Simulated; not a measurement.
**HgTe: random displacements**

This session takes HgTe and sets out to compute energies and forces of randomly disturbed cells.

Method: DFT LDA, scalar-relativistic, plane waves, PAW.

1 further run of the same task is left out (set aside as unsound or not needed).

### Step 1. The starting structure

The structure is trigonal, space group P3_121 (No. 152). The conventional cell has a = 4.655 Å, b = 4.655 Å, c = 10.423 Å, α = 90.00°, β = 90.00°, γ = 120.00°. Hg (site symmetry 2) has 2 Te at 2.72 Å in its first shell of neighbours. Te (site symmetry 2) is surrounded by 2 Hg at 2.72 Å.

Coordinates:

```cif
data_structure
_symmetry_space_group_name_H-M 'P3_121'
_symmetry_Int_Tables_number 152
_cell_length_a 4.6554
_cell_length_b 4.6554
_cell_length_c 10.4232
_cell_angle_alpha 90.000
_cell_angle_beta 90.000
_cell_angle_gamma 120.000
_cell_volume 195.64
loop_
_atom_site_label
_atom_site_type_symbol
_atom_site_symmetry_multiplicity
_atom_site_Wyckoff_symbol
_atom_site_fract_x
_atom_site_fract_y
_atom_site_fract_z
_atom_site_occupancy
Hg1 Hg 3 a 0.31614 0.31614 0.00000 1
Te1 Te 3 b 0.48557 0.48557 0.50000 1
```

It goes back to an entry of the Materials Project, which need not be the stable form.

No relaxation comes first: the listed cell is the starting point.

### Step 2. Zero of energy

Reference values: F = -61049.1941 eV; pressure -3.22 GPa; largest force 0.122 eV/Å; gap on the mesh 0.57 eV. It was computed beforehand with the settings of the runs below.

### Step 3. Setting up random displacements

All atoms are moved at random with no net shift, in some cells together with a random strain.

### Step 4. At rms move = 0.425 Å

Contents of input.yaml:

```yaml
crystal:
  lattice:
    - [4.6599570465, -0.0102039972, 0.015073467]
    - [-2.3388154441, 4.0471904977, -0.02267766]
    - [0.0337484049, -0.039143704, 10.4033404239]
  atoms:
    - { symbol: Hg, position: [0.3100306431, 0.2580161072, -0.031376516] }
    - { symbol: Hg, position: [-0.0509398176, 0.6810898308, 0.6807979317] }
    - { symbol: Hg, position: [0.6610399504, -0.0043856828, 0.3231088184] }
    - { symbol: Te, position: [0.4022773813, 0.5438883706, 0.5217919629] }
    - { symbol: Te, position: [0.0461897278, 0.5505974517, 0.173779735] }
    - { symbol: Te, position: [0.6314021151, -0.0292060775, 0.831898068] }
basis:
  ecutwfc: 420
kpoints:
  mp_grid: { grid: [12, 12, 4] }
hamiltonian:
  xc: lda
scf:
  occupations: { method: gaussian, width: 0.05 }
output:
  forces: true
  stress: true
  eigenvalues: true
```

Launch:

```
$ dft run input.yaml --threads 2 --pin off --max-ram 5120MiB --backend cpu --events-out ev --progress --plain --runs-dir out
```

What it wrote (excerpt; [...] marks lines left out):

```text
Warning: RAYON_NUM_THREADS=2 ignored (pool sized by the plan → 2); use --threads N
[...]
Pseudopotentials: kind: paw
Pseudopotential: Hg, paw, valence charge 20, recommended cutoff 420 eV (normal), Hg.paw
Pseudopotential: Te, paw, valence charge 16, recommended cutoff 420 eV (normal), Te.paw
Functional definition: SPW92
[...]
Crystal: 6 atoms, lattice volume = 195.951 Å³
Basis set: ecut = 420 eV, 3813 PW (Γ)
Bands: 65, of which v1, the nominal top of the filled ones, is band 54 counted from 1 (53 counted from 0)
Symmetry: 1 space group operations
Space group: P1 (ITA 1), of the structure as read, at distance tolerance 5.8e-5 Å
k-points: 292 of 576 (time reversal used)
[...]
SCF iter   1: F=—  HF=-61048.297558 eV  |F-HF|=—  |Δ(HF+E_count)|=         —  Δρ=4.73e-3  dr2=3.93e-2  ethr=1.77e-3  ⟨swp⟩=6.4  Hψ=69747  notcnv=0  defer=352
[...]
SCF iter   7: F=-61048.286684 eV  HF=-61048.286684 eV  |F-HF|=7.49e-10  |Δ(HF+E_count)|=   5.81e-9  Δρ=2.52e-6  dr2=1.06e-8  ethr=9.26e-11  ⟨swp⟩=11.0  Hψ=88819  notcnv=0
[...]
SCF converged after 7 iterations
Free energy (F): -61048.286684 eV
[...]
E sigma→0 (E₀):  -61048.285476 eV
Entropy (-TS):   -0.002416 eV (-0.403 meV/atom)
Fermi energy:    8.660725 eV
[...]
--- Forces (eV/Å), atoms counted from 1 ---
  atom   1  Hg    -0.25125320     0.30020936     0.54052643
  atom   2  Hg     0.56248678    -0.25265354    -0.25604929
  atom   3  Hg     0.02539209     0.09950869    -0.10443956
  atom   4  Te     0.08712725    -0.00481798    -0.37780599
  atom   5  Te     0.12343160    -0.41352889    -0.02731938
  atom   6  Te    -0.54718364     0.27128578     0.22508827
[...]
--- Stress (GPa, compression-positive) ---
       -5.033220      -0.444209       0.208700
       -0.444209      -4.314534       1.199739
        0.208700       1.199739      -3.326491
  P = ⅓ Tr σ = -4.2247 GPa (-42.247 kbar)
--- Band table (eV; the first three rows and the last of 292) ---
[...]
```

It took 5 min on 2 threads of AMD EPYC (Zen 3), shared host; peak memory 2.2 GiB.

### Step 5. rms move = 0.045 Å

Contents of input.yaml:

```yaml
crystal:
  lattice:
    - [5.0693621322, -0.4778389994, 0.0236893578]
    - [-2.9485017785, 4.1473797093, -0.1675965262]
    - [0.0530387629, -0.4026638777, 10.3965535573]
  atoms:
    - { symbol: Hg, position: [0.312628132, 0.3159027921, 0.000118975] }
    - { symbol: Hg, position: [-0.0013365679, 0.6851027547, 0.6671234752] }
    - { symbol: Hg, position: [0.6806382213, -0.0137309127, 0.3354491176] }
    - { symbol: Te, position: [0.4937506423, 0.49916485, 0.496303469] }
    - { symbol: Te, position: [-0.0090109473, 0.510657016, 0.1690047643] }
    - { symbol: Te, position: [0.5233305196, 0.0029034999, 0.8320001988] }
basis:
  ecutwfc: 420
kpoints:
  mp_grid: { grid: [12, 12, 4] }
hamiltonian:
  xc: lda
scf:
  occupations: { method: gaussian, width: 0.05 }
output:
  forces: true
  stress: true
  eigenvalues: true
```

Launch:

```
$ dft run input.yaml --threads 2 --pin off --max-ram 5120MiB --backend cpu --events-out ev --progress --plain --runs-dir out
```

What it wrote (excerpt; [...] marks lines left out):

```text
[...]
SCF converged after 7 iterations
Free energy (F): -61048.459922 eV
[...]
E sigma→0 (E₀):  -61048.459878 eV
Entropy (-TS):   -0.000089 eV (-0.015 meV/atom)
Fermi energy:    8.378343 eV
[...]
--- Forces (eV/Å), atoms counted from 1 ---
  atom   1  Hg    -0.02360500    -0.05920445     0.01628588
  atom   2  Hg    -0.45895462    -0.20816647    -0.48209747
  atom   3  Hg    -0.05639753     0.23775284    -0.21730487
  atom   4  Te     0.07823122    -0.12588106     0.05544587
  atom   5  Te     0.75053796    -0.44789468     0.03921542
  atom   6  Te    -0.28982377     0.60338397     0.58845660
[...]
--- Stress (GPa, compression-positive) ---
       -4.842692       3.112937       1.550075
        3.112937      -2.259560       0.549515
        1.550075       0.549515      -3.932979
  P = ⅓ Tr σ = -3.6784 GPa (-36.784 kbar)
--- Band table (eV; the first three rows and the last of 292) ---
[...]
```

Run time: 5.4 min. Hardware: 2 threads of AMD EPYC (Zen 3), shared host; peak memory 2.3 GiB.

### Step 6. At rms move = 0.619 Å

Contents of input.yaml:

```yaml
crystal:
  lattice:
    - [4.6704140336, -0.0157385406, -0.0520318734]
    - [-2.3488369928, 4.0457707319, 0.0291872206]
    - [-0.1164956101, 0.0081986923, 10.5102440224]
  atoms:
    - { symbol: Hg, position: [0.3713452405, 0.3525152816, -0.0541828233] }
    - { symbol: Hg, position: [0.1212721689, 0.7566911026, 0.6175135822] }
    - { symbol: Hg, position: [0.6857735317, 0.0031908071, 0.2995288479] }
    - { symbol: Te, position: [0.4380546106, 0.3981757788, 0.5418764002] }
    - { symbol: Te, position: [-0.135389491, 0.5238339907, 0.2267530292] }
    - { symbol: Te, position: [0.5189439392, -0.0344069607, 0.8685109637] }
basis:
  ecutwfc: 420
kpoints:
  mp_grid: { grid: [12, 12, 4] }
hamiltonian:
  xc: lda
scf:
  occupations: { method: gaussian, width: 0.05 }
output:
  forces: true
  stress: true
  eigenvalues: true
```

Launch:

```
$ dft run input.yaml --threads 2 --pin off --max-ram 5120MiB --backend cpu --events-out ev --progress --plain --runs-dir out
```

What it wrote (excerpt; [...] marks lines left out):

```text
Warning: RAYON_NUM_THREADS=2 ignored (pool sized by the plan → 2); use --threads N
[...]
[... 4 set-up lines as earlier in the session ...]
[...]
Crystal: 6 atoms, lattice volume = 198.182 Å³
Basis set: ecut = 420 eV, 3887 PW (Γ)
Bands: 65, of which v1, the nominal top of the filled ones, is band 54 counted from 1 (53 counted from 0)
[... 2 set-up lines as earlier in the session ...]
k-points: 292 of 576 (time reversal used)
[...]
SCF iter   1: F=—  HF=-61046.626700 eV  |F-HF|=—  |Δ(HF+E_count)|=         —  Δρ=4.65e-3  dr2=3.41e-2  ethr=1.77e-3  ⟨swp⟩=6.5  Hψ=75706  notcnv=0  defer=425
[...]
SCF iter   9: F=-61046.618471 eV  HF=-61046.618471 eV  |F-HF|=3.37e-8  |Δ(HF+E_count)|=   5.28e-8  Δρ=3.34e-6  dr2=5.80e-8  ethr=9.26e-11  ⟨swp⟩=7.9  Hψ=80916  notcnv=0
[...]
SCF converged after 9 iterations
Free energy (F): -61046.618471 eV
[...]
E sigma→0 (E₀):  -61046.618382 eV
Entropy (-TS):   -0.000178 eV (-0.030 meV/atom)
Fermi energy:    8.785104 eV
[...]
--- Forces (eV/Å), atoms counted from 1 ---
  atom   1  Hg    -2.27766101     2.20015451     1.35510452
  atom   2  Hg     0.03723239    -0.56886564     0.19075271
  atom   3  Hg     1.16078609    -6.53576835     2.02999216
  atom   4  Te    -0.10783083     0.83084581     0.00253342
  atom   5  Te    -1.02967549     6.37494313    -2.33744330
  atom   6  Te     2.21716182    -2.30130441    -1.24093751
[...]
--- Stress (GPa, compression-positive) ---
       -0.316358      -4.776232      -1.992700
       -4.776232      10.661698      -2.988095
       -1.992700      -2.988095       1.582841
  P = ⅓ Tr σ = 3.9761 GPa (39.761 kbar)
--- Band table (eV; the first three rows and the last of 292) ---
[...]
```

Wall time 5.1 min (2 threads of AMD EPYC (Zen 3), shared host); peak memory 2.3 GiB.

### Step 7. At rms move = 0.052 Å

Contents of input.yaml:

```yaml
crystal:
  lattice:
    - [4.7513083199, 0.1493003747, 0.0453449517]
    - [-2.2463562427, 3.9367546369, -0.0007438956]
    - [0.1015240748, 0.0566917651, 10.0458018603]
  atoms:
    - { symbol: Hg, position: [0.3033582626, 0.3138005422, -0.0031721096] }
    - { symbol: Hg, position: [0.0035754874, 0.696271243, 0.6687983295] }
    - { symbol: Hg, position: [0.6944127359, -0.0001879756, 0.3327752207] }
    - { symbol: Te, position: [0.4814211723, 0.4780505302, 0.4975757261] }
    - { symbol: Te, position: [-0.0022914983, 0.5133958405, 0.1647221833] }
    - { symbol: Te, position: [0.5195238401, -0.0013301803, 0.83930065] }
basis:
  ecutwfc: 420
kpoints:
  mp_grid: { grid: [12, 12, 4] }
hamiltonian:
  xc: lda
scf:
  occupations: { method: gaussian, width: 0.05 }
output:
  forces: true
  stress: true
  eigenvalues: true
```

Launch:

```
$ dft run input.yaml --threads 2 --pin off --max-ram 5120MiB --backend cpu --events-out ev --progress --plain --runs-dir out
```

What it wrote (excerpt; [...] marks lines left out):

```text
[...]
SCF converged after 7 iterations
Free energy (F): -61049.120112 eV
[...]
E sigma→0 (E₀):  -61049.120112 eV
Fermi energy:    9.319590 eV
[...]
--- Forces (eV/Å), atoms counted from 1 ---
  atom   1  Hg     0.05924286     0.09934165     0.05902641
  atom   2  Hg     0.01724753    -0.12340209    -0.08495283
  atom   3  Hg    -0.09948852     0.06705869    -0.06107385
  atom   4  Te     0.34321950     0.07490484     0.47921990
  atom   5  Te    -0.25423816     0.18344168     0.20463243
  atom   6  Te    -0.06599125    -0.30135403    -0.59685355
[...]
--- Stress (GPa, compression-positive) ---
       -2.781632      -1.642281      -1.977144
       -1.642281      -1.642805      -0.607741
       -1.977144      -0.607741      -1.454698
  P = ⅓ Tr σ = -1.9597 GPa (-19.597 kbar)
--- Band table (eV; the first three rows and the last of 292) ---
[...]
```

Wall time 4.9 min (2 threads of AMD EPYC (Zen 3), shared host); peak memory 2.2 GiB.

### Step 8. Point rms move = 0.482 Å

Contents of input.yaml:

```yaml
crystal:
  lattice:
    - [4.6554375016, 0.0, 0.0]
    - [-2.3277187508, 4.0317271421, 0.0]
    - [0.0, 0.0, 10.42318864]
  atoms:
    - { symbol: Hg, position: [0.4104635153, 0.4062282978, -0.0014464968] }
    - { symbol: Hg, position: [-0.1005874877, 0.6389563311, 0.706437555] }
    - { symbol: Hg, position: [0.6653466742, -0.1040263502, 0.3289415635] }
    - { symbol: Te, position: [0.459713252, 0.4189489394, 0.4872679081] }
    - { symbol: Te, position: [0.0514896938, 0.6841356648, 0.1460133415] }
    - { symbol: Te, position: [0.5135743523, -0.0442428829, 0.8327861287] }
basis:
  ecutwfc: 420
kpoints:
  mp_grid: { grid: [12, 12, 4] }
hamiltonian:
  xc: lda
scf:
  occupations: { method: gaussian, width: 0.05 }
output:
  forces: true
  stress: true
  eigenvalues: true
```

Launch:

```
$ dft run input.yaml --threads 2 --pin off --max-ram 5120MiB --backend cpu --events-out ev --progress --plain --runs-dir out
```

What it wrote (excerpt; [...] marks lines left out):

```text
Warning: RAYON_NUM_THREADS=2 ignored (pool sized by the plan → 2); use --threads N
[...]
[... 4 set-up lines as earlier in the session ...]
[...]
Crystal: 6 atoms, lattice volume = 195.638 Å³
Basis set: ecut = 420 eV, 3809 PW (Γ)
Bands: 65, of which v1, the nominal top of the filled ones, is band 54 counted from 1 (53 counted from 0)
[... 2 set-up lines as earlier in the session ...]
k-points: 292 of 576 (time reversal used)
[...]
SCF iter   1: F=—  HF=-61047.964719 eV  |F-HF|=—  |Δ(HF+E_count)|=         —  Δρ=4.69e-3  dr2=5.49e-2  ethr=1.77e-3  ⟨swp⟩=6.3  Hψ=73751  notcnv=0  defer=347
[...]
SCF iter   7: F=-61047.953085 eV  HF=-61047.953085 eV  |F-HF|=3.95e-8  |Δ(HF+E_count)|=   3.22e-8  Δρ=3.00e-6  dr2=5.13e-8  ethr=9.26e-11  ⟨swp⟩=11.6  Hψ=93181  notcnv=0
[...]
SCF converged after 7 iterations
Free energy (F): -61047.953085 eV
[...]
E sigma→0 (E₀):  -61047.951351 eV
Entropy (-TS):   -0.003468 eV (-0.578 meV/atom)
Fermi energy:    8.679868 eV
[...]
--- Forces (eV/Å), atoms counted from 1 ---
  atom   1  Hg     0.05867313    -0.20823816     0.47258377
  atom   2  Hg    -0.02696342    -0.07699982    -0.60518376
  atom   3  Hg    -0.27046794     1.47952449    -1.04976549
  atom   4  Te     0.50206994    -1.15313987     1.42779270
  atom   5  Te     0.00901802    -0.22118524     0.23748583
  atom   6  Te    -0.27232703     0.18002392    -0.48287459
[...]
--- Stress (GPa, compression-positive) ---
       -5.138262       0.257873      -1.025539
        0.257873      -3.144544      -2.585443
       -1.025539      -2.585443      -2.187069
  P = ⅓ Tr σ = -3.4900 GPa (-34.900 kbar)
--- Band table (eV; the first three rows and the last of 292) ---
[...]
```

It took 4.7 min on 2 threads of AMD EPYC (Zen 3), shared host; peak memory 2.2 GiB.

### Step 9. At rms move = 0.155 Å

Contents of input.yaml:

```yaml
crystal:
  lattice:
    - [4.3966962247, -0.0015778456, 0.2999882497]
    - [-2.1997145667, 3.8326600211, -0.2100100129]
    - [0.6716520446, -0.1551585463, 11.1668464695]
  atoms:
    - { symbol: Hg, position: [0.3134417899, 0.2855674111, -0.001713771] }
    - { symbol: Hg, position: [-0.0093929996, 0.7023924831, 0.6709023987] }
    - { symbol: Hg, position: [0.7078540295, 0.0381389913, 0.3230938328] }
    - { symbol: Te, position: [0.5024181587, 0.4644750144, 0.4954702335] }
    - { symbol: Te, position: [0.0038509222, 0.5432127148, 0.1714860023] }
    - { symbol: Te, position: [0.4818280993, -0.0337866146, 0.8407613037] }
basis:
  ecutwfc: 420
kpoints:
  mp_grid: { grid: [12, 12, 4] }
hamiltonian:
  xc: lda
scf:
  occupations: { method: gaussian, width: 0.05 }
output:
  forces: true
  stress: true
  eigenvalues: true
  write_density: true
  write_potential: true
  elf: true
  volumetric_format: npy
```

Launch:

```
$ dft run input.yaml --threads 2 --pin off --max-ram 5120MiB --backend cpu --events-out ev --progress --plain --runs-dir out
```

What it wrote:

```text
Warning: RAYON_NUM_THREADS=2 ignored (pool sized by the plan → 2); use --threads N
Engine: dft, x86_64-unknown-linux-gnu
[... 4 set-up lines as earlier in the session ...]
  exchange = slater_x
  correlation = pw_c
Crystal: 6 atoms, lattice volume = 187.321 Å³
Basis set: ecut = 420 eV, 3695 PW (Γ)
Bands: 65, of which v1, the nominal top of the filled ones, is band 54 counted from 1 (53 counted from 0)
[... 1 set-up line as earlier in the session ...]
Space group: P1 (ITA 1), of the structure as read, at distance tolerance 5.7e-5 Å
k-points: 292 of 576 (time reversal used)
Non-local potential: Hg, projectors of the file, l = 0: 3, l = 1: 2, l = 2: 2, l = 3: 1
Non-local potential: Te, projectors of the file, l = 0: 2, l = 1: 2, l = 2: 2, l = 3: 2
PAW form: soft (Blöchl's): semilocal exchange-correlation on the pseudo side does not see the compensation charge
PAW frozen core: Hg, regenerated for the run's functional, and the local potential with it (the file was generated under x = pbe(κ = 0.804, μ = 0.2195149727645171), c = pbe(β = 0.06672455060314922))
PAW frozen core: Te, regenerated for the run's functional, and the local potential with it (the file was generated under x = pbe(κ = 0.804, μ = 0.2195149727645171), c = pbe(β = 0.06672455060314922))
PAW one-centre angular grid: Hg, 590 points (default); XC on 64 Gauss nodes
PAW one-centre angular grid: Te, 590 points (default); XC on 64 Gauss nodes
Initial density: superposition of atomic densities (neutral atoms: chi_scale 0, normalization atom), corrected by the library's trained network
Initial wavefunctions: pseudopotential atomic-orbital guess
Functional: x = slater, c = lda
SCF iter   1: F=—  HF=-61048.456782 eV  |F-HF|=—  |Δ(HF+E_count)|=         —  Δρ=4.33e-3  dr2=2.07e-2  ethr=1.77e-3  ⟨swp⟩=6.4  Hψ=74479  notcnv=0  defer=333
preconditioner: auto → LDOS  [metal: Δε(μ)=0.013 eV  Ē_g=10.091 eV  σ=0.050 eV  W_gap=0.15  n_scr=48 (ndim 8)  ℏωp=19.9 eV  f_vac=0.054  D(μ)=0.69/eV (n_scr^D=2)  β→1.0]
SCF iter   2: F=—  HF=-61048.458301 eV  |F-HF|=—  |Δ(HF+E_count)|=   1.52e-3  Δρ=2.89e-3  dr2=2.51e-2  ethr=1.92e-5  ⟨swp⟩=2.0  Hψ=38683  notcnv=0  defer=1335
SCF iter   3: F=—  HF=-61048.451210 eV  |F-HF|=—  |Δ(HF+E_count)|=   7.09e-3  Δρ=8.20e-4  dr2=3.74e-3  ethr=1.92e-5  ⟨swp⟩=2.0  Hψ=34413  notcnv=0  defer=1335
SCF iter   4: F=—  HF=-61048.450534 eV  |F-HF|=—  |Δ(HF+E_count)|=   6.76e-4  Δρ=2.62e-4  dr2=2.29e-4  ethr=3.46e-6  ⟨swp⟩=2.0  Hψ=30250  notcnv=0  defer=824
SCF iter   5: F=—  HF=-61048.450477 eV  |F-HF|=—  |Δ(HF+E_count)|=   5.73e-5  Δρ=4.50e-5  dr2=3.34e-6  ethr=2.12e-7  ⟨swp⟩=2.0  Hψ=24711  notcnv=0  defer=809
SCF iter   6: F=—  HF=-61048.450563 eV  |F-HF|=—  |Δ(HF+E_count)|=   8.58e-5  Δρ=1.23e-5  dr2=3.92e-7  ethr=3.09e-9  ⟨swp⟩=2.0  Hψ=29328  notcnv=0  defer=809
```

Run time: 5.4 min. Hardware: 2 threads of AMD EPYC (Zen 3), shared host.

It was stopped at the time limit.

### Step 10. All points together

The scan, with free energies counted from the undisturbed cell:

```
rms move (Å)  ΔE (meV/atom)  largest force (eV/Å)  shortest distance (Å)  pressure (GPa)  gap on the mesh (eV)
       0.000            0.0                  0.12                   2.72            -3.2                  0.57
       0.045          122.4                  0.89                   2.61            -3.7                  0.10
       0.052           12.3                  0.67                   2.63            -2.0                  0.52
       0.425          151.2                  0.67                   2.77            -4.2                  0.00
       0.482          206.8                  1.90                   2.54            -3.5                  0.00
       0.619          429.3                  6.94                   2.27             4.0                  0.00
```

Where the gap reads zero, the mesh chosen for the insulator is on the coarse side.

### Step 11. Outcome

| quantity | value |
| --- | --- |
| costliest cell | 429.3 meV/atom at an rms move of 0.619 Å |

**Reading.** The cost runs from 12.3 to 429.3 meV/atom. Energy over the square of the rms move lies between 0.8 and 60.2 eV/Å² per atom; a harmonic solid under isotropic random moves would keep it roughly constant, while strain and close contacts change it. The gap on the mesh, 0.57 eV at the start, reads zero at rms move = 0.425. Spin-orbit coupling is left out, which matters for the bands of Hg, Te. 

Counted by bands, a gap of 0.05 eV stays open on the mesh in one run that reads as metallic: the smearing reaches across it.
